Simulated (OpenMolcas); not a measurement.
# W³⁺ among point charges: CASSCF and CASPT2 levels and susceptibility

How does a field of 6 point charges split the states of W³⁺, and what χT follows?

Method: state-averaged CASSCF and CASPT2, spin-orbit coupling by RASSI with atomic mean-field integrals. Code: OpenMolcas 26.06.

## Step 1: What is computed

```
Species                           : W³⁺ (tungsten, Z = 74, 71 electrons)
Basis                             : ANO-RCC-VDZP [7s6p4d2f1g], 68 functions
Scalar Hamiltonian                : DKH2, point nucleus
Inactive shells                   : 1s 2s 2p 3s 3p 3d 4s 4p 4d 4f 5s 5p
Active space                      : 3 electrons in 5 orbitals (5d)
Some configurations of this space : 5d3
Orbitals                          : optimised for each spin and parity, averaged over all roots
```

Outer shells as boxes (Hund's rule):

5d3
```
5d [↑ ][↑ ][↑ ][  ][  ]
```

The ion sits among 6 point charges of -1.5 e arranged as an octahedron (Oh), 1.75 Å from the ion.

Each step is its own input file, run in one work folder so that later steps find the files of earlier ones. Labels, J, g values, rates, χT and fits are worked out afterwards by a script from the matrices that RASSI stores. The input lists half of the charges; inversion (Group=XYZ) makes the rest.

## Step 2: One- and two-electron integrals

a.inp reads:

```
&GATEWAY
Coord
1

W 0.0 0.0 0.0
Basis=ANO-RCC-VDZP
Group=XYZ
NoMove
AngMom=0.0 0.0 0.0
AMFI
XField
3 Angstrom 0
1.750000 0.000000 0.000000 -1.500000
0.000000 1.750000 0.000000 -1.500000
0.000000 0.000000 1.750000 -1.500000
&SEWARD
```

Log:

```text
Basis set label: W.ANO-RCC...7S6P4D2F1G.

      Electronic valence basis set:
      ------------------
      Associated Effective Charge  74.000000 au
      Associated Actual Charge     74.000000 au
      Nuclear Model: Point charge

      Shell  nPrim  nBasis  Cartesian Spherical Contaminant
         s      24       7        X
         p      21       6        X
         d      15       4                 X
         f      11       2                 X
         g       4       1                 X
                  Relativistic Douglas-Kroll-Hess integrals:
                    - DKH order of Hamiltonian: 2
                    - DKH order of Properties : 0
                  Atomic mean-field integrals
```

## Step 3: Reference wave functions, quartets of even parity, 10 roots

a.inp reads:

```
&RASSCF
FileOrb=start.orb
Symmetry=1
Spin=4
nActEl=3 0 0
Inactive=15 19
Ras2=5 0
CIRoot=10 10 1
SDav=10
CIMx=300
Iter=120 100
PrWF=0.3
OrbListing=Nothing
MaxOrb=0
>>> COPY $Project.JobIph JOB001
```

start.orb holds the contracted functions of the basis, ordered by shell, or the orbitals of the step before.

Log, cut to the lines that bear on the results:

```text
[...]
      Number of active orbitals                  5
[...]
      Spin quantum number                      1.5
[...]
      Active orbitals                            5   0
[...]
      Number of CSFs                            10
      Number of root(s) required                10
[...]
      Convergence after 12 iterations
[...]
      Natural orbitals and occupation numbers for root  1
      sym 1:   1.000000   1.000000  -0.000000   1.000000  -0.000000
      Natural orbitals and occupation numbers for root  2
      sym 1:   0.270354   1.000000   0.270354   0.729646   0.729646
      Natural orbitals and occupation numbers for root  3
      sym 1:   1.000000   0.280119   0.719881   0.719881   0.280119
::    RASSCF root number  1 Total energy: -16134.05132089
::    RASSCF root number  2 Total energy: -16133.93111646
::    RASSCF root number  3 Total energy: -16133.93111646
[...]
::    RASSCF root number  7 Total energy: -16133.89674186
::    RASSCF root number  8 Total energy: -16133.79278701
::    RASSCF root number  9 Total energy: -16133.79278701
::    RASSCF root number 10 Total energy: -16133.79278701
```

## Step 4: CASSCF: doublets of even parity, 40 roots

a.inp reads:

```
&RASSCF
FileOrb=start.orb
Symmetry=1
Spin=2
nActEl=3 0 0
Inactive=15 19
Ras2=5 0
CIRoot=40 40 1
SDav=40
CIMx=300
Iter=120 100
PrWF=0.3
OrbListing=Nothing
MaxOrb=0
>>> COPY $Project.JobIph JOB002
```

Log, cut to the lines that bear on the results:

```text
[...]
      Number of active orbitals                  5
[...]
      Spin quantum number                      0.5
[...]
      Active orbitals                            5   0
[...]
      Number of CSFs                            40
      Number of root(s) required                40
[...]
      Convergence after  8 iterations
[...]
      Natural orbitals and occupation numbers for root  1
      sym 1:   0.002318   0.015825   1.003776   0.987303   0.990778
      Natural orbitals and occupation numbers for root  2
      sym 1:   0.015825   0.002318   0.984130   1.000601   0.997127
      Natural orbitals and occupation numbers for root  3
      sym 1:   0.005849   0.004216   0.992528   0.998704   0.998703
::    RASSCF root number  1 Total energy: -16133.99327459
::    RASSCF root number  2 Total energy: -16133.99327456
::    RASSCF root number  3 Total energy: -16133.99104101
[...]
::    RASSCF root number 27 Total energy: -16133.74546534
::    RASSCF root number 28 Total energy: -16133.74546468
::    RASSCF root number 29 Total energy: -16133.74546451
::    RASSCF root number 30 Total energy: -16133.73532113
```

## Step 5: State interaction with spin-orbit coupling

a.inp reads:

```
&RASSI
NrOfJobIphs=2 10 40
1 2 3 4 5 6 7 8 9 10
1 2 3 4 5 6 7 8 9 10 11 12 13 14 15 16 17 18 19 20 21 22 23 24 25 26 27
28 29 30 31 32 33 34 35 36 37 38 39 40
IphNames
JOB001
JOB002
EJob
SpinOrbit
DIPRint=1.0
SOCoupling=1000.0
Subsets=2
Property=9
'ANGMOM' 1 'ANGMOM' 2 'ANGMOM' 3 'MLTPL  1' 1 'MLTPL  1' 2 'MLTPL  1' 3
'AMFI' 1 'AMFI' 2 'AMFI' 3
SOProperty=3
'ANGMOM' 1 'ANGMOM' 2 'ANGMOM' 3
```

Log:

```text
SPIN-FREE ENERGIES:
  (Shifted by EMIN (a.u.) =     -16134.0513208927)

 SF State       Relative EMIN(au)   Rel lowest level(eV)    D:o, cm**(-1)      L_eff

     1             0.0000000000        0.0000000000              0.0000         2.9
    11             0.0580462979        1.5795202326          12739.6898         3.8
    12             0.0580463352        1.5795212477          12739.6980         3.8
    13             0.0602798787        1.6402990613          13229.9041         3.8
    14             0.0602799323        1.6403005207          13229.9159         3.8
    15             0.0602799468        1.6403009154          13229.9191         3.8
    16             0.0907342280        2.4690041232          19913.8612         3.5
    17             0.0907342384        2.4690044059          19913.8635         3.5
    18             0.0907342772        2.4690054627          19913.8720         3.5
     2             0.1202044284        3.2709291289          26381.8226         3.0
     3             0.1202044284        3.2709291289          26381.8226         3.0
     4             0.1202044284        3.2709291289          26381.8226         3.0
     5             0.1545790283        4.2063096438          33926.1752         1.9
     6             0.1545790283        4.2063096438          33926.1752         1.9
     7             0.1545790283        4.2063096438          33926.1752         1.9
    19             0.1671864292        4.5493744988          36693.1799         3.9
    20             0.1793356884        4.8799726857          39359.6341         4.1
    21             0.1793358360        4.8799767001          39359.6665         4.1
    22             0.1793358786        4.8799778595          39359.6758         4.1
    23             0.1807238570        4.9177466757          39664.3019         4.2
    24             0.1807240089        4.9177508089          39664.3352         4.2
    25             0.1807240532        4.9177520165          39664.3450         4.2
    26             0.1850916592        5.0366006297          40622.9237         3.7
    27             0.1850923260        5.0366187732          40623.0700         3.7
    28             0.2052066458        5.5839572998          45037.6529         3.6
    29             0.2052068761        5.5839635669          45037.7035         3.6
    30             0.2052077195        5.5839865172          45037.8886         3.6
    31             0.2216236438        6.0306865738          48640.7675         2.7
    32             0.2216237458        6.0306893487          48640.7899         2.7
    33             0.2216241125        6.0306993256          48640.8704         2.7
    34             0.2291459193        6.2353781176          50291.7162         3.0
     8             0.2585338804        7.0350652767          56741.6281         2.4
     9             0.2585338804        7.0350652767          56741.6281         2.4
    10             0.2585338804        7.0350652767          56741.6281         2.4
    35             0.2694630413        7.3324628951          59140.3016         2.5
    36             0.2694630552        7.3324632747          59140.3047         2.5
    37             0.3058555544        8.3227536254          67127.5350         4.6
    38             0.3058562083        8.3227714185          67127.6786         4.6
    39             0.3058563845        8.3227762135          67127.7172         4.6
    40             0.3159997630        8.5987916059          69353.9315         3.6
Eigenvalues of complex Hamiltonian:
   -----------------------------------
  (Shifted by EMIN (a.u.) =     -16134.0513208927)

 SO State       Relative EMIN(au)   Rel lowest level(eV)    D:o, cm**(-1)     J-value

     1            -0.0046075341        0.0000000026              0.0000         2.4
     2            -0.0046075342        0.0000000000              0.0000         2.6
     3            -0.0046075342        0.0000000000              0.0000         2.6
     4            -0.0046075341        0.0000000026              0.0000         2.4
     5             0.0506705608        1.5041935950          12132.1395         2.7
     6             0.0506705608        1.5041935950          12132.1395         2.7
     7             0.0506705635        1.5041936689          12132.1401         3.4
     8             0.0506705635        1.5041936689          12132.1401         3.4
     9             0.0536642122        1.5856550001          12789.1701         2.8
    10             0.0536642122        1.5856550001          12789.1701         2.8
    11             0.0536642180        1.5856551563          12789.1713         3.2
    12             0.0536642180        1.5856551563          12789.1713         3.2
    13             0.0575735301        1.6920329580          13647.1662         2.8
    14             0.0575735301        1.6920329580          13647.1662         2.8
    15             0.0897154531        2.5666592394          20701.5029         2.9
    16             0.0897154531        2.5666592394          20701.5029         2.9
    17             0.0900684030        2.5762634965          20778.9664         3.0
    18             0.0900684030        2.5762634965          20778.9664         3.0
    19             0.0900684480        2.5762647213          20778.9763         2.7
    20             0.0900684480        2.5762647213          20778.9763         2.7
    21             0.1154590313        3.2671776900          26351.5652         2.5
    22             0.1154590313        3.2671776900          26351.5652         2.5
    23             0.1186873913        3.3550258416          27060.1083         2.7
    24             0.1186873913        3.3550258416          27060.1083         2.7
    25             0.1186874025        3.3550261445          27060.1108         2.5
    26             0.1186874025        3.3550261445          27060.1108         2.5
    27             0.1206599541        3.4087020086          27493.0358         2.5
    28             0.1206599541        3.4087020086          27493.0358         2.5
    29             0.1206599585        3.4087021296          27493.0368         2.6
    30             0.1206599585        3.4087021296          27493.0368         2.6
    31             0.1221561336        3.4494151285          27821.4093         2.8
    32             0.1221561336        3.4494151285          27821.4093         2.8
    33             0.1493794514        4.1901993424          33796.2369         2.2
    34             0.1493794514        4.1901993424          33796.2369         2.2
    35             0.1546606476        4.3339080123          34955.3255         2.3
    36             0.1546606476        4.3339080123          34955.3255         2.3
    37             0.1546606509        4.3339081026          34955.3262         2.0
    38             0.1546606509        4.3339081026          34955.3262         2.0
    39             0.1554133099        4.3543889961          35120.5158         2.3
    40             0.1554133099        4.3543889961          35120.5158         2.3
    41             0.1565145707        4.3843558315          35362.2146         2.6
Weights of the five most important spin-orbit-free states for each spin-orbit state.

 SO State  Total energy (au)           Spin-free states, spin, and weights
 -------------------------------------------------------------------------------------------------------
    1        -0.004608       1 1.5  0.9574   16 0.5  0.0102    2 1.5  0.0080   17 0.5  0.0079    4 1.5  0.0066
    2        -0.004608       1 1.5  0.9574   18 0.5  0.0120    3 1.5  0.0083    4 1.5  0.0058    2 1.5  0.0044
    3        -0.004608       1 1.5  0.9574   18 0.5  0.0120    3 1.5  0.0083    4 1.5  0.0058    2 1.5  0.0045
    4        -0.004608       1 1.5  0.9574   16 0.5  0.0102    2 1.5  0.0079   17 0.5  0.0079    4 1.5  0.0066
    5         0.050671      12 0.5  0.6294   13 0.5  0.1364   16 0.5  0.0516   14 0.5  0.0484   17 0.5  0.0400
    6         0.050671      12 0.5  0.6294   13 0.5  0.1364   16 0.5  0.0516   14 0.5  0.0484   17 0.5  0.0400
    7         0.050671      11 0.5  0.6294   15 0.5  0.1157   14 0.5  0.0897   18 0.5  0.0608   17 0.5  0.0216
    8         0.050671      11 0.5  0.6294   15 0.5  0.1157   14 0.5  0.0897   18 0.5  0.0608   17 0.5  0.0216
    9         0.053664      13 0.5  0.4475   12 0.5  0.2714   14 0.5  0.1581   15 0.5  0.0749   16 0.5  0.0098
   10         0.053664      13 0.5  0.4475   12 0.5  0.2714   14 0.5  0.1581   15 0.5  0.0749   16 0.5  0.0098
   11         0.053664      15 0.5  0.3788   14 0.5  0.2955   11 0.5  0.2713   18 0.5  0.0116    7 1.5  0.0084
   12         0.053664      15 0.5  0.3788   14 0.5  0.2955   11 0.5  0.2713   18 0.5  0.0116    7 1.5  0.0084
```

These steps: 16 s of run time, 1 thread, shared host.

States without spin-orbit coupling:

```
state  degeneracy  E (cm-1)  free-ion L (%)
  4A2           1         0         F (100)
   2E           2     12740          G (58)
  2T1           3     13230          H (36)
  2T2           3     19914          D (48)
  4T2           3     26382         F (100)
  4T1           3     33926          P (64)
  2A1           1     36693         G (100)
  2T1           3     39360          H (54)
  2T2           3     39664          G (56)
   2E           2     40623          D (50)
  2T1           3     45038          F (38)
  2T2           3     48641          F (61)
  2A2           1     50292         F (100)
  4T1           3     56742          F (64)
   2E           2     59140          D (82)
  2T1           3     67128          H (63)
  2T2           3     69354          G (36)
  2T1           3     73967          F (55)
  2T2           3     88741          D (73)
   2E           2    101862          D (46)
```

With spin-orbit coupling:

| E (cm-1) | Degeneracy | Label | 2S+1 | g |
| --- | --- | --- | --- | --- |
| 0.0 | 4 | Γ8 | 4 |  |
| 12132 | 4 | Γ8 | 2 |  |
| 12789 | 4 | Γ8 | 2 |  |
| 13647 | 2 | Γ6 | 2 | 0.27 0.27 0.27 |
| 20702 | 2 | Γ7 | 2 | 2.01 2.01 2.01 |
| 20779 | 4 | Γ8 | 2 |  |
| 26352 | 2 | Γ7 | 4 | 2.57 2.57 2.57 |
| 27060 | 4 | Γ8 | 4 |  |
| 27493 | 4 | Γ8 | 4 |  |
| 27821 | 2 | Γ6 | 4 | 2.53 2.53 2.53 |
| 33796 | 2 | Γ6 | 4 | 3.04 3.04 3.04 |
| 34955 | 4 | Γ8 | 4 |  |
| 35121 | 2 | Γ7 | 4 | 1.76 1.76 1.76 |
| 35362 | 4 | Γ8 | 4 |  |
| 37991 | 2 | Γ6 | 2 | 2.69 2.69 2.69 |
| 39540 | 2 | Γ6 | 2 | 0.77 0.77 0.77 |
| 39668 | 4 | Γ8 | 2 |  |
| 40165 | 2 | Γ7 | 2 | 0.27 0.27 0.27 |
| 40755 | 4 | Γ8 | 2 |  |
| 42406 | 4 | Γ8 | 2 |  |
| 45815 | 2 | Γ6 | 2 | 0.58 0.58 0.58 |
| 46155 | 4 | Γ8 | 2 |  |
| 48279 | 2 | Γ7 | 2 | 1.19 1.19 1.19 |
| 49897 | 4 | Γ8 | 2 |  |

Principal g values are given for doublets only; a zero marks a field direction without first-order Zeeman splitting.

Powder χT (cm³ K/mol): 1.33 at 2 K, 1.33 at 5 K, 1.33 at 10 K, 1.33 at 20 K, 1.34 at 50 K, 1.34 at 100 K, 1.34 at 150 K, 1.35 at 200 K, 1.35 at 250 K, 1.36 at 300 K.

A ligand-field fit to the states below 45000 cm-1 gives 10Dq = 26731 cm-1, B = 686 cm-1 and C = 2525 cm-1 (C/B = 3.68), with a deviation of 164 cm-1.

Orbitals of the lowest block (energies include the constant potential of the surroundings):

```
shell     space  energy (hartree)  mean occupation  ⟨r²⟩ (bohr²)
   1s  inactive        -2562.0346            2.000      0.000431
   2s  inactive         -446.3808            2.000       0.00704
   2p  inactive         -391.7202            6.000       0.00582
   3s  inactive         -103.8854            2.000        0.0460
   3p  inactive          -87.2967            6.000        0.0466
   3d  inactive          -67.4225           10.000        0.0390
   4s  inactive          -21.3756            2.000         0.229
   4p  inactive          -15.8054            6.000         0.259
   4d  inactive           -8.4550           10.000         0.304
   4f  inactive           -0.2734           14.000         0.444
   5s  inactive           -1.8570            2.000          1.31
   5p  inactive           -0.3422            6.000          1.74
   5d      RAS2                              3.000          4.46
```

(Part 1 of 2 ends here.)

Cost: of two timed runs behind this, the shorter took 15 s of wall time and the longer 16 s, on one thread (processor not recorded).
